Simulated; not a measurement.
# KSrRe4: from a guess to a relaxed structure, part 4 of 4

Where does this trial cell of KSrRe4 go when cell and atoms are let free?

DFT PBE, scalar-relativistic, plane waves, PAW. Earlier steps stand in the parts before.

## (7) Changing settings: occupations.width 0.2

Contents of input.yaml:

```yaml
crystal:
  lattice:
    - [5.602859412, 0.0, 0.0]
    - [-2.801429706, 4.8522185847, 0.0]
    - [0.0, 0.0, 4.4396067093]
  atoms:
    - { symbol: K, position: [0.0, 0.0, 0.0] }
    - { symbol: Sr, position: [0.6666666667, 0.3333333333, 0.0] }
    - { symbol: Re, position: [0.3333333333, 0.6666666667, 0.0] }
    - { symbol: Re, position: [0.6594454257, 0.8297227128, 0.5] }
    - { symbol: Re, position: [0.1702772872, 0.8297227128, 0.5] }
    - { symbol: Re, position: [0.1702772872, 0.3405545743, 0.5] }
basis:
  ecutwfc: 420
kpoints:
  mp_grid: { grid: [12, 12, 8] }
hamiltonian:
  xc: pbe
scf:
  occupations: { method: gaussian, width: 0.2 }
output:
  forces: true
  eigenvalues: true
  stress: true
```

Command:

```
> dft run input.yaml --threads 1 --pin off --max-ram 2560MiB --backend cpu --events-out ev --progress --plain --runs-dir out
```

Standard output, shortened:

```text
Warning: RAYON_NUM_THREADS=1 ignored (pool sized by the plan → 1); use --threads N
[...]
Pseudopotentials: kind: paw
Pseudopotential: K, paw, valence charge 9, recommended cutoff 420 eV (normal), K.paw
Pseudopotential: Sr, paw, valence charge 10, recommended cutoff 420 eV (normal), Sr.paw
Pseudopotential: Re, paw, valence charge 15, recommended cutoff 420 eV (normal), Re.paw
Functional definition: PBE
[...]
Crystal: 6 atoms, lattice volume = 120.696 Å³
[...]
  atom   3  Re     0.00000000    -0.00000000    -0.00000000
  atom   4  Re    -0.00758469    -0.00437902     0.00000000
  atom   5  Re     0.00758469    -0.00437902     0.00000000
  atom   6  Re     0.00000000     0.00875804    -0.00000000
[...]
--- Stress (GPa, compression-positive) ---
        0.017919      -0.000000       0.000000
        0.000000       0.017919      -0.000000
        0.000000      -0.000000       0.098218
  P = ⅓ Tr σ = 0.0447 GPa (0.447 kbar)
--- Band table (eV; the first three rows and the last of 95) ---
[...]
```

It took 41 s on 1 thread of Intel Xeon Platinum 8259CL at 2.50GHz (Skylake/Cascade Lake), shared host; peak memory 0.66 GiB.

| run | ending | energy change | pressure (GPa) | gap (eV) | force (eV/Å) | cycles | time |
| --- | --- | --- | --- | --- | --- | --- | --- |
| step 6 | converged | 0 | 0.0 | 0.00 | 0.00 | - | 4 min |
| variant | converged | +0.2 meV/atom (σ→0) | 0.0 | 0.00 | 0.01 | 8 | 41 s |

Changing the smearing leaves the energy as it was (+0.2 meV/atom).

## (8) Outcome

The summary covers parts 1 to 4. Changes of volume or cell count from the first structure of part 1.

```
                              quantity                                                                       value
symmetry at the end (tolerance 0.05 Å)                                                 space group P-6m2 (No. 187)
                     conventional cell  a = 5.603 Å, b = 5.603 Å, c = 4.440 Å, α = 90.00°, β = 90.00°, γ = 120.00°
                                volume                                                               20.12 Å³/atom
              energy over the elements                                                               +1.27 eV/atom
                       gap on the mesh                                                                none (metal)
```

In words: The space group P-6m2 (No. 187) is kept, and the volume per atom shrinks by 16.5 % from the first guess. The formation energy is positive, so the separate elements lie lower. No finished test with a distortion of lower symmetry is shown, so the end may be a saddle point. Spin-orbit coupling is left out for Re. Other magnetic orders were not searched.
